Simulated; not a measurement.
# AlH4O2Si radical: trial inputs and their diagnosis

3 inputs were typed for AlH4O2Si radical. Each is run as it stands; the log then has to tell whether the result can be used.

Computed with an electronic-structure code, Gaussian basis. Level: the settings change from run to run.

### Step 1. The geometry

The geometry comes from an earlier relaxation with PBE0-D4 in a triple-zeta def2 set; it is a stationary point, not always the lowest conformer.

SMILES `[OH][Al][O][SiH3]`, 8 atoms, charge 0, spin multiplicity 2.

Atoms are counted from 1 here; the program's logs count them from 0.

Bond lengths: O1–Al2 1.699 Å, O1–H5 0.957 Å, Al2–O3 1.680 Å, O3–Si4 1.625 Å, Si4–H6 1.488 Å, Si4–H7 1.487 Å, Si4–H8 1.487 Å. Angles: Al2–O1–H5 122.1°, O1–Al2–O3 118.2°, Al2–O3–Si4 176.3°, O3–Si4–H6 110.3°, O3–Si4–H7 110.2°, O3–Si4–H8 110.1°, H6–Si4–H7 108.7°, H6–Si4–H8 108.7°, H7–Si4–H8 108.9°.

### Step 2. Attempt 1

in.yaml

```yaml
crystal:
  periodic: [false, false, false]
  atoms:
    - {symbol: O, position_ang: [0.891892, 1.682167, -2.054965]}
    - {symbol: Al, position_ang: [1.024227, 1.383362, -0.387415]}
    - {symbol: O, position_ang: [0.157941, 0.097265, 0.259365]}
    - {symbol: Si, position_ang: [-0.645532, -1.116928, 0.980814]}
    - {symbol: H, position_ang: [1.359484, 2.399288, -2.481999]}
    - {symbol: H, position_ang: [-0.775604, -0.854910, 2.439647]}
    - {symbol: H, position_ang: [-2.006769, -1.249866, 0.397978]}
    - {symbol: H, position_ang: [0.086560, -2.397378, 0.790874]}
basis:
  gaussian: {orbitals: def2-TZVP}
magnetization: {spin_polarized: true, initial_magnetization: 1}
hamiltonian: {xc: {name: HF}}
correlation: {method: mp2, frozen_orbitals: {O: 0}}
accuracy: high
output: {forces: true}
```

The run is started by

```bash
$ dft run in.yaml --threads 4 --pin off --events-out ev --progress --plain --max-ram 10444MiB
```

Standard output:

```text
Functional definition: HF
  name "HF"
  cite "Fock, Z. Phys. 61, 126 (1930) doi:10.1007/BF01340294"
  parent pbe
  exchange = exact_x
  correlation = 0
Error: "frozen_orbitals" has no count for Al
```

It took 0.05 s on 4 threads of Intel Xeon 6975P-C, shared host.

**Diagnosis.** The program refused the input. Frozen orbitals are typed for one element alone, and the program wants a count for each. To mend it, leave frozen_orbitals out, or give every element a count that its core really has.

### Step 3. Attempt 2

in.yaml

```yaml
crystal:
  periodic: [false, false, false]
  atoms:
    - {symbol: O, position_ang: [0.695144, 1.593672, -2.021120]}
    - {symbol: Al, position_ang: [0.722502, 1.545818, -0.347007]}
    - {symbol: O, position_ang: [-0.005432, 0.076626, 0.053580]}
    - {symbol: Si, position_ang: [-0.344850, -1.040435, 0.894413]}
    - {symbol: H, position_ang: [1.337035, 2.055308, -2.239798]}
    - {symbol: H, position_ang: [-0.842033, -0.917122, 2.579628]}
    - {symbol: H, position_ang: [-1.790309, -1.235282, 0.473404]}
    - {symbol: H, position_ang: [0.169772, -2.396177, 0.841811]}
basis:
  gaussian: {orbitals: cc-pVDZ, nuclear_model: gaussian}
magnetization: {spin_polarized: true, initial_magnetization: 1}
hamiltonian: {xc: {name: M06-2X}}
output: {forces: true}
```

Launched as before.

Standard output:

```text
Error: YAML parse error: error: line 15 column 19: hamiltonian.xc: no functional is named "M06-2X"; the names, which are not case-sensitive, are SVWN5, SPW92, PBE, PBE0, PBEsol, revPBE, revPBE0, RPBE, rPW86-PBE, HSE06, wPBEh, LC-wPBE, HISS, HF, BLYP, B3LYP, B3LYP5, BHLYP, CAM-B3LYP, r2SCAN, r2SCANh, r2SCAN0, r2SCAN50, B97, wB97, wB97X, wB97X-V, B97M-V, wB97M-V, B2PLYP, B2GP-PLYP, PBE0-DH, PBE-QIDH
  --> <input>:15:19
   |
13 |   gaussian: {orbitals: cc-pVDZ, nuclear_model: gaussian}
14 | magnetization: {spin_polarized: true, initial_magnetization: 1}
15 | hamiltonian: {xc: {name: M06-2X}}
   |                   ^ hamiltonian.xc: no functional is named "M06-2X"; the names, which are not case-sensitive, are SVWN5, SPW92, PBE, PBE0, PBEsol, revPBE, revPBE0, RPBE, rPW86-PBE, HSE06, wPBEh, LC-wPBE, HISS, HF, BLYP, B3LYP, B3LYP5, BHLYP, CAM-B3LYP, r2SCAN, r2SCANh, r2SCAN0, r2SCAN50, B97, wB97, wB97X, wB97X-V, B97M-V, wB97M-V, B2PLYP, B2GP-PLYP, PBE0-DH, PBE-QIDH
16 | output: {forces: true}
   |
```

Wall time 0.05 s (4 threads of Intel Xeon 6975P-C, shared host).

What is wrong: The program refused the input. The method's name isn't one that the program takes here. Its coordinates are also moved off the relaxed structure. Cure: name a functional that the program knows.

### Step 4. Attempt 3

in.yaml

```yaml
crystal:
  periodic: [true, true, true]
  atoms:
    - {symbol: O, position_ang: [0.820541, 1.547594, -1.890568]}
    - {symbol: Al, position_ang: [0.942289, 1.272693, -0.356421]}
    - {symbol: O, position_ang: [0.145306, 0.089484, 0.238616]}
    - {symbol: Si, position_ang: [-0.593890, -1.027574, 0.902349]}
    - {symbol: H, position_ang: [1.250725, 2.207345, -2.283439]}
    - {symbol: H, position_ang: [-0.713556, -0.786517, 2.244475]}
    - {symbol: H, position_ang: [-1.846228, -1.149877, 0.366140]}
    - {symbol: H, position_ang: [0.079635, -2.205588, 0.727604]}
basis:
  gaussian: {orbitals: aug-pcseg-2}
magnetization: {spin_polarized: true, initial_magnetization: 3}
hamiltonian: {xc: {name: BHLYP}}
```

The command is unchanged.

Standard output:

```text
Error: YAML parse error: error: line 2 column 3: crystal: missing field `lattice` (a structure is typed as `lattice` and `atoms`, a molecule's as `atoms` in Å alone, or read from a run's directory, `checkpoint`)
 --> <input>:2:3
  |
1 | crystal:
2 |   periodic: [true, true, true]
  |   ^ crystal: missing field `lattice` (a structure is typed as `lattice` and `atoms`, a molecule's as `atoms` in Å alone, or read from a run's directory, `checkpoint`)
3 |   atoms:
4 |     - {symbol: O, position_ang: [0.820541, 1.547594, -1.890568]}
  |
```

It took 0.05 s on 4 threads of Intel Xeon 6975P-C, shared host.

**Diagnosis.** The program refused the input. The molecule is marked periodic without a cell. It also asks for charge 0 and multiplicity 4, another species or state than the molecule above. Its coordinates are also moved off the relaxed structure. To mend it, set periodic to false, or give a lattice, and set charge and spin to those of the species named.

### Step 5. Summary

```csv
attempt,level,ended,cause,time
1,MP2/def2-TZVP,refused,"frozen orbitals are typed for one element alone, and the program wants a count for each",0.05 s
2,M06-2X/cc-pVDZ,refused,the method's name isn't one that the program takes here,0.05 s
3,BHLYP/aug-pcseg-2,refused,the molecule is marked periodic without a cell,0.05 s
```

**Reading.** 3 refused. A refusal costs next to no computing time.
